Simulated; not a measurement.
# CH5NOS2W: single points with varied inputs

Aim: run CH5NOS2W under a spread of inputs, and see what each costs and gives.

Program: an electronic-structure code, Gaussian basis. Level of theory: the settings change from run to run. These are calculated values, not measurements.

**1. The molecule**

The geometry comes from an earlier relaxation with PBE0-D4 in a triple-zeta def2 set; it is a stationary point, not always the lowest conformer. W takes a core potential in def2 sets; no spin-orbit term is included.

SMILES `C[O][W]([NH2])(=[S])=[S]`, 11 atoms, charge 0, spin multiplicity 1.

Atoms are counted from 1 here; the program's logs count them from 0.

Bond lengths: C1–O2 1.405 Å, C1–H7 1.094 Å, C1–H8 1.092 Å, C1–H9 1.094 Å, O2–W3 1.853 Å, W3–N4 1.926 Å, W3–S5 2.131 Å, W3–S6 2.131 Å, N4–H10 1.009 Å, N4–H11 1.009 Å. Angles: O2–C1–H7 110.2°, O2–C1–H8 108.4°, O2–C1–H9 110.2°, H7–C1–H8 109.4°, H7–C1–H9 109.3°, H8–C1–H9 109.4°, C1–O2–W3 137.6°, O2–W3–N4 109.2°, O2–W3–S5 108.9°, O2–W3–S6 108.9°, N4–W3–S5 109.5°, N4–W3–S6 109.5°, S5–W3–S6 110.9°, W3–N4–H10 123.5°, W3–N4–H11 123.4°, H10–N4–H11 112.0°.

Coordinates:

```tsv
atom	x (Å)	y (Å)	z (Å)
C1	-0.83124	-0.63218	1.89107
O2	-0.35355	-0.61024	0.56971
W3	0.37790	0.62706	-0.60000
N4	0.74177	-0.23219	-2.28476
S5	2.19729	1.36737	0.22658
S6	-1.02149	2.20677	-0.89560
H7	-1.66461	0.06754	2.00220
H8	-1.17402	-1.64370	2.11780
H9	-0.03257	-0.35512	2.58520
H10	1.64766	-0.59692	-2.53899
H11	0.11286	-0.19842	-3.07321
```

**2. SVWN5/def2-TZVPD**

in.yaml

```yaml
crystal:
  periodic: [false, false, false]
  atoms:
    - {symbol: C, position_ang: [-0.831239, -0.632185, 1.891071]}
    - {symbol: O, position_ang: [-0.353551, -0.610237, 0.569711]}
    - {symbol: W, position_ang: [0.377899, 0.627065, -0.600003]}
    - {symbol: N, position_ang: [0.741775, -0.232186, -2.284764]}
    - {symbol: S, position_ang: [2.197288, 1.367372, 0.226576]}
    - {symbol: S, position_ang: [-1.021493, 2.206768, -0.895597]}
    - {symbol: H, position_ang: [-1.664614, 0.067545, 2.002204]}
    - {symbol: H, position_ang: [-1.174016, -1.643699, 2.117801]}
    - {symbol: H, position_ang: [-0.032570, -0.355118, 2.585199]}
    - {symbol: H, position_ang: [1.647663, -0.596917, -2.538995]}
    - {symbol: H, position_ang: [0.112858, -0.198418, -3.073213]}
basis:
  gaussian: {orbitals: def2-TZVPD}
hamiltonian: {xc: {name: SVWN5}}
```

Launch:

```console
> dft run in.yaml --threads 4 --pin off --events-out ev --progress --plain --max-ram 11315MiB
```

The log of the run:

```text
Functional definition: SVWN5
  name "SVWN5"
  cite "Dirac, Proc. Camb. Phil. Soc. 26, 376 (1930) doi:10.1017/S0305004100016108"
  cite "Slater, Phys. Rev. 81, 385 (1951) doi:10.1103/PhysRev.81.385"
  cite "Vosko, Wilk & Nusair, Can. J. Phys. 58, 1200 (1980) doi:10.1139/p80-159"
  exchange = slater_x
  correlation = vwn5_c
1724 factors; their error is unknown
mean field evaluation 1: about -28028.1875 eV, gradient 9.7e1 eV
mean field evaluation 2: about -27862.8049 eV, gradient 2.7e2 eV
mean field evaluation 4: about -28044.0688 eV, gradient 3.5e1 eV
mean field evaluation 8: about -28046.6309 eV, gradient 1.8e0 eV
mean field evaluation 16: about -28046.6058 eV, gradient 2.1e-2 eV
mean field -28046.60578033 eV, -1030.6937517550 hartree, gradient 3.3e-5 eV, S^2 0.000000; 0 other end points of the search recorded, 0 dependent functions left out
reference -28046.60585689 eV, -1030.6937545684 hartree; 36, 36 occupied and 258, 258 virtual orbitals, 1724 factors
Total energy: -28046.60585689 eV, -1030.6937545684 hartree
```

It took 2.4 s on 4 threads of Arm Neoverse V2, shared host.

**3. PBE/def2-SVP**

Set apart from the defaults: charge -1, multiplicity 2, D4 dispersion, high accuracy.

in.yaml: that of step 2 with these lines changed.

```diff
@@ -15,3 +15,7 @@
 basis:
-  gaussian: {orbitals: def2-TZVPD}
-hamiltonian: {xc: {name: SVWN5}}
+  gaussian: {orbitals: def2-SVP}
+total_charge: -1
+magnetization: {spin_polarized: true, initial_magnetization: 1}
+hamiltonian: {xc: {name: PBE}, dispersion: d4}
+accuracy: high
+output: {forces: true}
```

Launched as before.

The log of the run, shortened:

```text
Functional definition: PBE
  name "PBE"
  cite "Perdew, Burke & Ernzerhof, Phys. Rev. Lett. 77, 3865 (1996) doi:10.1103/PhysRevLett.77.3865"
  parent pbe
[...]
3095 factors; integrals over basis functions are off by at most 6.4e-8 eV
[...]
mean field -28133.34993874 eV, -1033.8815407792 hartree, gradient 2.1e-8 eV, S^2 0.752465; 5 other end points of the search recorded, 0 dependent functions left out
[...]
reference -28133.34994434 eV, -1033.8815409850 hartree; 37, 36 occupied and 98, 99 virtual orbitals, 3095 factors
Total energy: -28133.73582320 eV, -1033.8957217714 hartree
Atom 0 at    -0.831239    -0.632185     1.891071 Å, force     0.474526     0.071164    -1.293022 eV/Å
Atom 1 at    -0.353551    -0.610237     0.569711 Å, force    -0.964417    -1.721644     1.492853 eV/Å
Atom 2 at     0.377899     0.627065    -0.600003 Å, force    -0.096412    -1.258394    -0.659146 eV/Å
Atom 3 at     0.741775    -0.232186    -2.284764 Å, force    -0.088914    -0.078699     0.178930 eV/Å
Atom 4 at     2.197288     1.367372     0.226576 Å, force     2.516295     1.154345     0.956546 eV/Å
Atom 5 at    -1.021493     2.206768    -0.895597 Å, force    -1.768054     2.275767    -0.539539 eV/Å
Atom 6 at    -1.664614     0.067545     2.002204 Å, force    -0.541523     0.436907     0.208499 eV/Å
Atom 7 at    -1.174016    -1.643699     2.117801 Å, force    -0.284789    -0.669570     0.312308 eV/Å
Atom 8 at    -0.032570    -0.355118     2.585199 Å, force     0.430767     0.184645     0.554710 eV/Å
Atom 9 at     1.647663    -0.596917    -2.538995 Å, force     0.737092    -0.343395    -0.406334 eV/Å
Atom 10 at     0.112858    -0.198418    -3.073213 Å, force    -0.414570    -0.051127    -0.805806 eV/Å
Dipole moment:    -0.219599    -0.913391    -0.062166 e Å
```

Run time: 14 s. Hardware: 4 threads of Arm Neoverse V2, shared host.

Largest force 2.932 eV/Å, ⟨S²⟩ 0.752.

**4. B2GP-PLYP/def2-mTZVP**

This run has coordinates scaled by 1.12, finite nuclei.

in.yaml

```yaml
crystal:
  periodic: [false, false, false]
  atoms:
    - {symbol: C, position_ang: [-0.930988, -0.708047, 2.117999]}
    - {symbol: O, position_ang: [-0.395977, -0.683465, 0.638076]}
    - {symbol: W, position_ang: [0.423247, 0.702313, -0.672003]}
    - {symbol: N, position_ang: [0.830788, -0.260048, -2.558936]}
    - {symbol: S, position_ang: [2.460963, 1.531457, 0.253765]}
    - {symbol: S, position_ang: [-1.144072, 2.471580, -1.003068]}
    - {symbol: H, position_ang: [-1.864368, 0.075650, 2.242468]}
    - {symbol: H, position_ang: [-1.314898, -1.840943, 2.371937]}
    - {symbol: H, position_ang: [-0.036479, -0.397732, 2.895423]}
    - {symbol: H, position_ang: [1.845383, -0.668547, -2.843674]}
    - {symbol: H, position_ang: [0.126401, -0.222228, -3.441999]}
basis:
  gaussian: {orbitals: def2-mTZVP, nuclear_model: gaussian}
hamiltonian: {xc: {name: B2GP-PLYP}}
output: {forces: true}
```

The command is unchanged.

The log of the run, shortened:

```text
Functional definition: B2GP-PLYP
  name "B2GP-PLYP"
  cite "Karton, Tarnopolsky, Lamère, Schatz & Martin, J. Phys. Chem. A 112, 12868 (2008) doi:10.1021/jp801805p"
  cite "Becke, Phys. Rev. A 38, 3098 (1988) doi:10.1103/PhysRevA.38.3098"
  cite "Lee, Yang & Parr, Phys. Rev. B 37, 785 (1988) doi:10.1103/PhysRevB.37.785"
[...]
1517 factors; integrals over basis functions are off by at most 1.2e-3 eV
[...]
mean field -28118.52064915 eV, -1033.3365744382 hartree, gradient 8.2e-6 eV, S^2 0.000000; 0 other end points of the search recorded, 0 dependent functions left out; unrestricted orbitals would lower it
13 core orbitals not correlated: weight in the atoms' cores, before any rotation towards them, 1.000 or more for the frozen orbitals, at most 0.000 for the correlated occupied ones
[...]
Atom 1 at    -0.395977    -0.683465     0.638076 Å, force     0.129546     1.827336     0.932671 eV/Å
Atom 2 at     0.423247     0.702313    -0.672003 Å, force    -0.056718     0.196915     0.300476 eV/Å
Atom 3 at     0.830788    -0.260048    -2.558936 Å, force     0.246108     0.316716    -0.475764 eV/Å
Atom 4 at     2.460963     1.531457     0.253765 Å, force    -3.354355    -1.271524    -1.548512 eV/Å
Atom 5 at    -1.144072     2.471580    -1.003068 Å, force     2.635430    -2.833152     0.539387 eV/Å
Atom 6 at    -1.864368     0.075650     2.242468 Å, force     2.554488    -2.080508    -0.530754 eV/Å
Atom 7 at    -1.314898    -1.840943     2.371937 Å, force     1.136786     3.031633    -0.986940 eV/Å
Atom 8 at    -0.036479    -0.397732     2.895423 Å, force    -2.306431    -0.821467    -2.267909 eV/Å
Atom 9 at     1.845383    -0.668547    -2.843674 Å, force    -3.345357     1.400268     0.861506 eV/Å
Atom 10 at     0.126401    -0.222228    -3.441999 Å, force     2.391366    -0.089747     2.857777 eV/Å
Dipole moment:    -0.100893    -0.494117    -0.091272 e Å
```

Wall time 11 s (4 threads of Arm Neoverse V2, shared host).

Largest force 3.907 eV/Å, dipole 2.46 D.

**5. r2SCAN50/def2-mTZVP**

Options: charge +1, multiplicity 2, finite nuclei, D3(BJ) with three-body dispersion.

in.yaml

```yaml
crystal:
  periodic: [false, false, false]
  atoms:
    - {symbol: C, position_ang: [-0.831239, -0.632185, 1.891071]}
    - {symbol: O, position_ang: [-0.353551, -0.610237, 0.569711]}
    - {symbol: W, position_ang: [0.377899, 0.627065, -0.600003]}
    - {symbol: N, position_ang: [0.741775, -0.232186, -2.284764]}
    - {symbol: S, position_ang: [2.197288, 1.367372, 0.226576]}
    - {symbol: S, position_ang: [-1.021493, 2.206768, -0.895597]}
    - {symbol: H, position_ang: [-1.664614, 0.067545, 2.002204]}
    - {symbol: H, position_ang: [-1.174016, -1.643699, 2.117801]}
    - {symbol: H, position_ang: [-0.032570, -0.355118, 2.585199]}
    - {symbol: H, position_ang: [1.647663, -0.596917, -2.538995]}
    - {symbol: H, position_ang: [0.112858, -0.198418, -3.073213]}
basis:
  gaussian: {orbitals: def2-mTZVP, nuclear_model: gaussian}
total_charge: 1
magnetization: {spin_polarized: true, initial_magnetization: 1}
hamiltonian: {xc: {name: r2SCAN50}, dispersion: d3bjatm}
```

Launched as before.

The log of the run, shortened:

```text
Functional definition: r2SCAN50
  name "r2SCAN50"
  cite "Bursch, Neugebauer, Ehlert & Grimme, J. Chem. Phys. 156, 134105 (2022) doi:10.1063/5.0086040"
  cite "Furness, Kaplan, Ning, Perdew & Sun, J. Phys. Chem. Lett. 11, 8208 (2020) doi:10.1021/acs.jpclett.0c02405"
  cite "Furness, Kaplan, Ning, Perdew & Sun, J. Phys. Chem. Lett. 11, 9248 (2020) doi:10.1021/acs.jpclett.0c03077"
  parent r2scan
[...]
1518 factors; integrals over basis functions are off by at most 1.1e-3 eV
[...]
mean field -28140.61720890 eV, -1034.1486080317 hartree, gradient 5.1e-5 eV, S^2 0.883689; 4 other end points of the search recorded, 0 dependent functions left out
reference -28140.61721828 eV, -1034.1486083764 hartree; 36, 35 occupied and 121, 122 virtual orbitals, 1518 factors
Total energy: -28140.76002492 eV, -1034.1538564234 hartree
```

Run time: 15 s. Hardware: 4 threads of Arm Neoverse V2, shared host; peak memory 0.75 GiB.

⟨S²⟩ 0.884. The spin excess of 0.13 shows a contaminated determinant.

**6. RPA/ANO-RCC-VTZP**

in.yaml: that of step 5 with these lines changed.

```diff
@@ -15,5 +15,4 @@
 basis:
-  gaussian: {orbitals: def2-mTZVP, nuclear_model: gaussian}
-total_charge: 1
-magnetization: {spin_polarized: true, initial_magnetization: 1}
-hamiltonian: {xc: {name: r2SCAN50}, dispersion: d3bjatm}
+  gaussian: {orbitals: ANO-RCC-VTZP}
+hamiltonian: {xc: {name: PBE}}
+correlation: {method: rpa}
```

The command is unchanged.

The log of the run, shortened:

```text
Functional definition: PBE
  name "PBE"
  cite "Perdew, Burke & Ernzerhof, Phys. Rev. Lett. 77, 3865 (1996) doi:10.1103/PhysRevLett.77.3865"
  parent pbe
[...]
2316 factors; integrals over basis functions are off by at most 1.1e-3 eV
[...]
mean field -465724.44525715 eV, -17115.0576838333 hartree, gradient 7.9e-6 eV, S^2 0.000000; 0 other end points of the search recorded, 0 dependent functions left out
36 core orbitals not correlated: weight in the atoms' cores, before any rotation towards them, 1.000 or more for the frozen orbitals, at most 0.000 for the correlated occupied ones
reference -465520.73896979 eV, -17107.5716158497 hartree; 30, 30 occupied and 266, 266 virtual orbitals, 2316 factors
Total energy: -465607.90244129 eV, -17110.7748143458 hartree
Relativity: scalar
```

Wall time 37 s (4 threads of Arm Neoverse V2, shared host); peak memory 1.9 GiB.

(Part 1 of 2 ends here.)
